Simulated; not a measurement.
# HBr (triplet): correlated methods under varied settings

What do other methods and options give for HBr (triplet) at this geometry, and how long do they take?

The runs use an electronic-structure code, Gaussian basis; the settings change from run to run.

12 further runs of the same task are left out: 5 that didn't finish, 7 set aside as unsound or not needed.

## Step 1: What is computed

The geometry is a PBE0/def2-TZVP stationary point (not a proven minimum) of the parent state, kept for this charge and spin. No spin-orbit coupling is included. The filled d shell of Br may be among the frozen orbitals whatever the setting's name suggests; the logs give the count.

2 atoms, charge 0, spin multiplicity 3.

Atoms are counted from 1 here; the program's logs count them from 0.

Bond lengths: Br1–H2 1.421 Å.

## Step 2: CASCI(2,7)/6-31G

Input file in.yaml:

```yaml
crystal:
  periodic: [false, false, false]
  atoms:
    - {symbol: Br, position_ang: [0.000000, 0.000000, 0.000000]}
    - {symbol: H, position_ang: [0.000000, 0.000000, 1.420600]}
basis:
  gaussian: {orbitals: 6-31G, point_charges: [{charge: -1.00, position_ang: [4.128, 0.405, -0.660]}]}
magnetization: {spin_polarized: false, initial_magnetization: 2}
correlation: {active_space: {window: {electrons: 2, orbitals: 7}, fixed_orbitals: true, states: [{multiplicity: 3, weights: [0.5, 1]}], root: 1}}
scf: {lower_state_search: light}
```

On the command line:

```console
$ dft run in.yaml --threads 1 --pin off --events-out ev --progress --plain --max-ram 2393MiB
```

Log:

```text
Functional definition: HF
  name "HF"
  cite "Fock, Z. Phys. 61, 126 (1930) doi:10.1007/BF01340294"
  parent pbe
  exchange = exact_x
  correlation = 0
456 factors; integrals over basis functions are off by at most 4.1e-8 eV
mean field evaluation 1: about -69998.2599 eV, gradient 7.6e0 eV
mean field evaluation 2: about -69998.2693 eV, gradient 7.6e0 eV
mean field evaluation 4: about -69998.6208 eV, gradient 7.4e-1 eV
mean field evaluation 8: about -69998.6256 eV, gradient 2.1e-3 eV
mean field evaluation 16: about -69998.6153 eV, gradient 6.0e-1 eV
mean field evaluation 32: about -69998.4898 eV, gradient 3.3e-1 eV
mean field -69998.62555513 eV, -2572.4020423783 hartree, gradient 2.0e-6 eV, S^2 2.000000; 4 other end points of the search recorded, 0 dependent functions left out
reference -69998.62555513 eV, -2572.4020423783 hartree; 19, 17 occupied and 12, 14 virtual orbitals, 456 factors
state -69998.63435192 eV, -2572.4023656546 hartree
state -69991.11120403 eV, -2572.1258950690 hartree
Total energy: -69991.11120403 eV, -2572.1258950690 hartree
```

Run time: 0.48 s. Hardware: 1 thread of Arm Neoverse V1, shared host.

From the report: 49 determinants; active occupations (of the averaged states) 1.00, 0.67, 0.33, 0.00, 0.00, 0.00, 0.00.

## Step 3: BCCD(T) on UHF/cc-pVDZ

Input file in.yaml:

```yaml
crystal:
  periodic: [false, false, false]
  atoms:
    - {symbol: Br, position_ang: [0.000000, 0.000000, 0.000000]}
    - {symbol: H, position_ang: [0.000000, 0.000000, 1.420600]}
basis:
  gaussian: {orbitals: cc-pVDZ}
magnetization: {spin_polarized: true, initial_magnetization: 2}
correlation: {method: bccd_t, electrons: outside_noble_gas}
output: {forces: true}
```

Launched as before.

Log (excerpt; [...] marks lines left out):

```text
Functional definition: HF
  name "HF"
  cite "Fock, Z. Phys. 61, 126 (1930) doi:10.1007/BF01340294"
  parent pbe
[...]
361 factors; integrals over basis functions are off by at most 8.0e-4 eV
[...]
mean field -70008.06023706 eV, -2572.7487605443 hartree, gradient 2.0e-6 eV, S^2 2.008703; 3 other end points of the search recorded, 0 dependent functions left out
determinant -70008.06023706 eV, -2572.7487605443 hartree, with singles and doubles -70011.44274711 eV, -2572.8730654959 hartree
determinant -70005.54427508 eV, -2572.6563006468 hartree, with singles and doubles -70008.81986211 eV, -2572.7766762502 hartree
14 core orbitals not correlated: weight in the atoms' cores, before any rotation towards them, 1.000 or more for the frozen orbitals, at most 0.000 for the correlated occupied ones
reference -70008.06023706 eV, -2572.7487605443 hartree; 5, 3 occupied and 13, 15 virtual orbitals, 361 factors
second order -2.91124034 eV of doubles, -0.00000000 eV of singles
cycle   1  -3.38102771 eV  change    1.5e-3 eV  update   1.3e-3
[...]
cycle   7  -3.38095657 eV  change    4.4e-8 eV  update   3.4e-7
perturbative correction -0.04373243 eV, -0.0016071373 hartree
[...]
Total energy: -70011.48492606 eV, -2572.8746155440 hartree
Atom 0 at     0.000000     0.000000     0.000000 Å, force    -0.000000    -0.000000    -8.512196 eV/Å
Atom 1 at     0.000000     0.000000     1.420600 Å, force     0.000000     0.000000     8.512196 eV/Å
Dipole moment:    -0.000000    -0.000000    -0.386315 e Å
```

It took 1.7 s on 1 thread of Arm Neoverse V1, shared host.

From the report: ⟨S²⟩ of the determinant 2.009 (pure triplet: 2.00); correlation -3.4247 eV; largest double amplitude 0.04.

## Step 4: MP2 on ROHF/cc-pVDZ

Input file in.yaml:

```yaml
crystal:
  periodic: [false, false, false]
  atoms:
    - {symbol: Br, position_ang: [0.000000, 0.000000, 0.000000]}
    - {symbol: H, position_ang: [0.000000, 0.000000, 1.420600]}
basis:
  gaussian: {orbitals: cc-pVDZ}
magnetization: {spin_polarized: false, initial_magnetization: 2}
correlation: {method: mp2, electrons: valence}
output: {forces: true}
```

Launched as before.

Log (excerpt; [...] marks lines left out):

```text
Functional definition: HF
  name "HF"
  cite "Fock, Z. Phys. 61, 126 (1930) doi:10.1007/BF01340294"
  parent pbe
[...]
361 factors; integrals over basis functions are off by at most 8.0e-4 eV
[...]
mean field -70007.91749567 eV, -2572.7435148952 hartree, gradient 3.3e-6 eV, S^2 2.000000; 2 other end points of the search recorded, 0 dependent functions left out
9 core orbitals not correlated: weight in the atoms' cores, before any rotation towards them, 1.000 or more for the frozen orbitals, at most 0.000 for the correlated occupied ones
reference -70007.91749567 eV, -2572.7435148952 hartree; 10, 8 occupied and 13, 15 virtual orbitals, 361 factors
second order -3.33363532 eV of doubles, -0.09983351 eV of singles
[...]
Total energy: -70011.35096450 eV, -2572.8696925473 hartree
Atom 0 at     0.000000     0.000000     0.000000 Å, force    -0.000000    -0.000000    -8.500874 eV/Å
Atom 1 at     0.000000     0.000000     1.420600 Å, force     0.000000     0.000000     8.500874 eV/Å
Dipole moment:    -0.000000     0.000000    -0.381483 e Å
```

It took 0.72 s on 1 thread of Arm Neoverse V1, shared host.

## Step 5: BCCD/aug-cc-pVDZ

Input file in.yaml:

```yaml
crystal:
  periodic: [false, false, false]
  atoms:
    - {symbol: Br, position_ang: [0.000000, 0.000000, 0.000000]}
    - {symbol: H, position_ang: [0.000000, 0.000000, 1.420600]}
basis:
  gaussian: {orbitals: aug-cc-pVDZ}
magnetization: {spin_polarized: true, initial_magnetization: 2}
hamiltonian: {xc: {name: PBE0}}
correlation: {method: bccd, electrons: valence}
scf: {lower_state_search: off}
```

Launched as before.

Log (excerpt; [...] marks lines left out):

```text
Functional definition: PBE0
  name "PBE0"
  cite "Adamo & Barone, J. Chem. Phys. 110, 6158 (1999) doi:10.1063/1.478522"
  cite "Perdew, Burke & Ernzerhof, Phys. Rev. Lett. 77, 3865 (1996) doi:10.1103/PhysRevLett.77.3865"
  parent pbe
[...]
480 factors; integrals over basis functions are off by at most 4.5e-4 eV
[...]
mean field -70047.65984624 eV, -2574.2040193402 hartree, gradient 8.5e-7 eV, S^2 2.003214; 0 other end points of the search recorded, 0 dependent functions left out
9 core orbitals not correlated: weight in the atoms' cores, before any rotation towards them, 1.000 or more for the frozen orbitals, at most 0.000 for the correlated occupied ones
reference -70008.13688859 eV, -2572.7515774363 hartree; 10, 8 occupied and 26, 28 virtual orbitals, 480 factors
second order -3.68832075 eV of doubles, -0.11925052 eV of singles
cycle   1  -4.08212443 eV  change   -2.8e-1 eV  update   3.9e-2
[...]
cycle   9  -4.18499994 eV  change    6.4e-6 eV  update   1.7e-5
Total energy: -70012.32188854 eV, -2572.9053733474 hartree
Checks for a lower state left out: stability, starts, cluster_reference, orbital_swaps, neighbouring_geometries, increment
```

Wall time 1.8 s (1 thread of Arm Neoverse V1, shared host).

From the report: ⟨S²⟩ of the determinant 2.003 (pure triplet: 2.00); correlation -4.1850 eV; largest double amplitude 0.03.

## Step 6: BCCD(T) on ROHF/def2-SVPD

Input file in.yaml:

```yaml
crystal:
  periodic: [false, false, false]
  atoms:
    - {symbol: Br, position_ang: [0.000000, 0.000000, 0.000000]}
    - {symbol: H, position_ang: [0.000000, 0.000000, 1.420600]}
basis:
  gaussian: {orbitals: def2-SVPD}
magnetization: {spin_polarized: false, initial_magnetization: 2}
correlation: {method: bccd_t, electrons: outside_noble_gas}
```

Same command.

Log (excerpt; [...] marks lines left out):

```text
Functional definition: HF
  name "HF"
  cite "Fock, Z. Phys. 61, 126 (1930) doi:10.1007/BF01340294"
  parent pbe
[...]
474 factors; integrals over basis functions are off by at most 1.3e-3 eV
[...]
mean field -70000.36707232 eV, -2572.4660419549 hartree, gradient 6.2e-6 eV, S^2 2.000000; 4 other end points of the search recorded, 0 dependent functions left out
determinant -70000.36707232 eV, -2572.4660419549 hartree, with singles and doubles -70004.25162340 eV, -2572.6087965739 hartree
determinant -69997.86263263 eV, -2572.3740054939 hartree, with singles and doubles -70001.56758920 eV, -2572.5101601365 hartree
determinant -69997.42618170 eV, -2572.3579662180 hartree, with singles and doubles -70001.20619540 eV, -2572.4968791593 hartree
14 core orbitals not correlated: weight in the atoms' cores, before any rotation towards them, 1.000 or more for the frozen orbitals, at most 0.000 for the correlated occupied ones
reference -70000.36707232 eV, -2572.4660419549 hartree; 5, 3 occupied and 30, 32 virtual orbitals, 474 factors
second order -3.30589304 eV of doubles, -0.10452900 eV of singles
cycle   1  -3.88201201 eV  change   -1.4e-1 eV  update   1.7e-2
[...]
cycle   9  -3.88803629 eV  change   -2.0e-6 eV  update   8.1e-6
perturbative correction -0.08393289 eV, -0.0030844767 hartree
Total energy: -70004.33904149 eV, -2572.6120091297 hartree
```

Run time: 2.6 s. Hardware: 1 thread of Arm Neoverse V1, shared host.

From the report: correlation -3.9720 eV; largest double amplitude 0.03.

## Step 7: CCSDT(Q)/B on ROHF/cc-pVDZ

Input file in.yaml:

```yaml
crystal:
  periodic: [false, false, false]
  atoms:
    - {symbol: Br, position_ang: [0.000000, 0.000000, 0.000000]}
    - {symbol: H, position_ang: [0.000000, 0.000000, 1.420600]}
basis:
  gaussian: {orbitals: cc-pVDZ}
magnetization: {spin_polarized: false, initial_magnetization: 2}
correlation: {method: ccsdt_q_b, electrons: outside_noble_gas}
accuracy: high
scf: {omitted_lower_state_checks: [cluster_reference]}
```

The command is unchanged.

Log (excerpt; [...] marks lines left out):

```text
Functional definition: HF
  name "HF"
  cite "Fock, Z. Phys. 61, 126 (1930) doi:10.1007/BF01340294"
  parent pbe
[...]
560 factors; integrals over basis functions are off by at most 4.6e-9 eV
[...]
mean field -70007.91755623 eV, -2572.7435171206 hartree, gradient 1.7e-8 eV, S^2 2.000000; 2 other end points of the search recorded, 0 dependent functions left out
14 core orbitals not correlated: weight in the atoms' cores, before any rotation towards them, 1.000 or more for the frozen orbitals, at most 0.000 for the correlated occupied ones
reference -70007.91755623 eV, -2572.7435171206 hartree; 5, 3 occupied and 13, 15 virtual orbitals, 560 factors
second order -2.98156652 eV of doubles, -0.09674499 eV of singles
cycle   1  -3.42979819 eV  change   -3.5e-1 eV  update   3.8e-2
[...]
cycle  17  -3.57131310 eV  change   4.9e-10 eV  update  7.2e-10
perturbative correction -0.00398659 eV, -0.0001465044 hartree
Total energy: -70011.49285592 eV, -2572.8749069608 hartree
Checks for a lower state left out: cluster_reference
```

It took 3.6 s on 1 thread of Arm Neoverse V1, shared host.

From the report: correlation -3.5753 eV; T1 0.014; largest double amplitude 0.04.

## Step 8: CCSD on UHF/cc-pVDZ

Input file in.yaml:

```yaml
crystal:
  periodic: [false, false, false]
  atoms:
    - {symbol: Br, position_ang: [0.000000, 0.000000, 0.000000]}
    - {symbol: H, position_ang: [0.000000, 0.000000, 1.420600]}
basis:
  gaussian: {orbitals: cc-pVDZ}
magnetization: {spin_polarized: true, initial_magnetization: 2}
correlation: {method: ccsd, electrons: outside_noble_gas}
accuracy: high
```

Same command.

Log (excerpt; [...] marks lines left out):

```text
Functional definition: HF
  name "HF"
  cite "Fock, Z. Phys. 61, 126 (1930) doi:10.1007/BF01340294"
  parent pbe
[...]
560 factors; integrals over basis functions are off by at most 4.6e-9 eV
[...]
mean field -70008.06029669 eV, -2572.7487627358 hartree, gradient 1.8e-8 eV, S^2 2.008703; 3 other end points of the search recorded, 0 dependent functions left out
determinant -70008.06029669 eV, -2572.7487627358 hartree, with singles and doubles -70011.44280220 eV, -2572.8730675204 hartree
determinant -70005.54433163 eV, -2572.6563027252 hartree, with singles and doubles -70008.81991405 eV, -2572.7766781588 hartree
14 core orbitals not correlated: weight in the atoms' cores, before any rotation towards them, 1.000 or more for the frozen orbitals, at most 0.000 for the correlated occupied ones
reference -70008.06029669 eV, -2572.7487627358 hartree; 5, 3 occupied and 13, 15 virtual orbitals, 560 factors
second order -2.91123725 eV of doubles, -0.00000000 eV of singles
cycle   1  -3.38251121 eV  change   -5.7e-6 eV  update   4.1e-5
[...]
cycle  12  -3.38250763 eV  change   4.4e-10 eV  update  5.9e-10
Total energy: -70011.44280432 eV, -2572.8730675986 hartree
```

It took 1.3 s on 1 thread of Arm Neoverse V1, shared host.

From the report: ⟨S²⟩ of the determinant 2.009 (pure triplet: 2.00); correlation -3.3825 eV; T1 0.008; largest double amplitude 0.04.

## Step 9: CASSCF(18,10)/def2-SVP

Input file in.yaml:

```yaml
crystal:
  periodic: [false, false, false]
  atoms:
    - {symbol: Br, position_ang: [0.000000, 0.000000, 0.000000]}
    - {symbol: H, position_ang: [0.000000, 0.000000, 1.420600]}
basis:
  gaussian: {orbitals: def2-SVP, point_charges: [{charge: 0.50, position_ang: [4.587, 0.381, 0.060]}]}
magnetization: {spin_polarized: false, initial_magnetization: 2}
correlation: {active_space: {window: {electrons: 18, orbitals: 10}}}
output: {forces: true}
```

Same command.

Log (excerpt; [...] marks lines left out):

```text
Functional definition: HF
  name "HF"
  cite "Fock, Z. Phys. 61, 126 (1930) doi:10.1007/BF01340294"
  parent pbe
[...]
361 factors; integrals over basis functions are off by at most 7.2e-4 eV
[...]
mean field -70000.11571530 eV, -2572.4568047548 hartree, gradient 2.6e-6 eV, S^2 2.000000; 5 other end points of the search recorded, 0 dependent functions left out
reference -70000.11571530 eV, -2572.4568047548 hartree; 19, 17 occupied and 18, 20 virtual orbitals, 361 factors
state -70000.11652541 eV, -2572.4568345257 hartree
[...]
Total energy: -70000.11652541 eV, -2572.4568345257 hartree
Atom 0 at     0.000000     0.000000     0.000000 Å, force    -0.066205    -0.005501    -8.817960 eV/Å
Atom 1 at     0.000000     0.000000     1.420600 Å, force     0.064195     0.005334     8.798053 eV/Å
Dipole moment:    -0.037542    -0.003118    -0.407390 e Å
```

Wall time 10 s (1 thread of Arm Neoverse V1, shared host).

From the report: 100 determinants; active occupations 2.00, 2.00, 2.00, 2.00, 2.00, 2.00, 2.00, 2.00, 1.00, 1.00.

## Step 10: All runs side by side

Where basis and cores are those of an earlier FCI/cc-pVDZ run (-70011.4931 eV), and the state is the same kind, the miss against it is given.

| level | correlated | functions | energy (eV) | from FCI (meV) | time |
| --- | --- | --- | --- | --- | --- |
| CASCI(2,7)/6-31G (excited root 1 of an average, beside a point charge) |  | 31 | -69991.1112 |  | 0.48 s |
| BCCD(T) on UHF/cc-pVDZ | outside noble gas | 32 | -70011.4849 | 8.2 | 1.7 s |
| MP2 on ROHF/cc-pVDZ | valence | 32 | -70011.3510 |  | 0.72 s |
| BCCD/aug-cc-pVDZ (on PBE0 orbitals) | valence | 45 | -70012.3219 |  | 1.8 s |
| BCCD(T) on ROHF/def2-SVPD | outside noble gas | 49 | -70004.3390 |  | 2.6 s |
| CCSDT(Q)/B on ROHF/cc-pVDZ | outside noble gas | 32 | -70011.4929 | 0.3 | 3.6 s |
| CCSD on UHF/cc-pVDZ | outside noble gas | 32 | -70011.4428 | 50.3 | 1.3 s |
| CASSCF(18,10)/def2-SVP (beside a point charge) |  | 37 | -70000.1165 |  | 10 s |

## Step 11: What came out

```
quantity                                                                           value
    runs                                                                               8
quickest  CASCI(2,7)/6-31G (excited root 1 of an average, beside a point charge), 0.48 s
 slowest                            CASSCF(18,10)/def2-SVP (beside a point charge), 10 s
```

**Reading.** Total energies in different bases, with other cores or another treatment of relativity can't be set against each other. CASSCF(18,10)/def2-SVP (beside a point charge) took 21 times as long as CASCI(2,7)/6-31G (excited root 1 of an average, beside a point charge); the jobs differ in more than the method. Among the correlated runs with a miss given, it spans +0 to +50 meV.
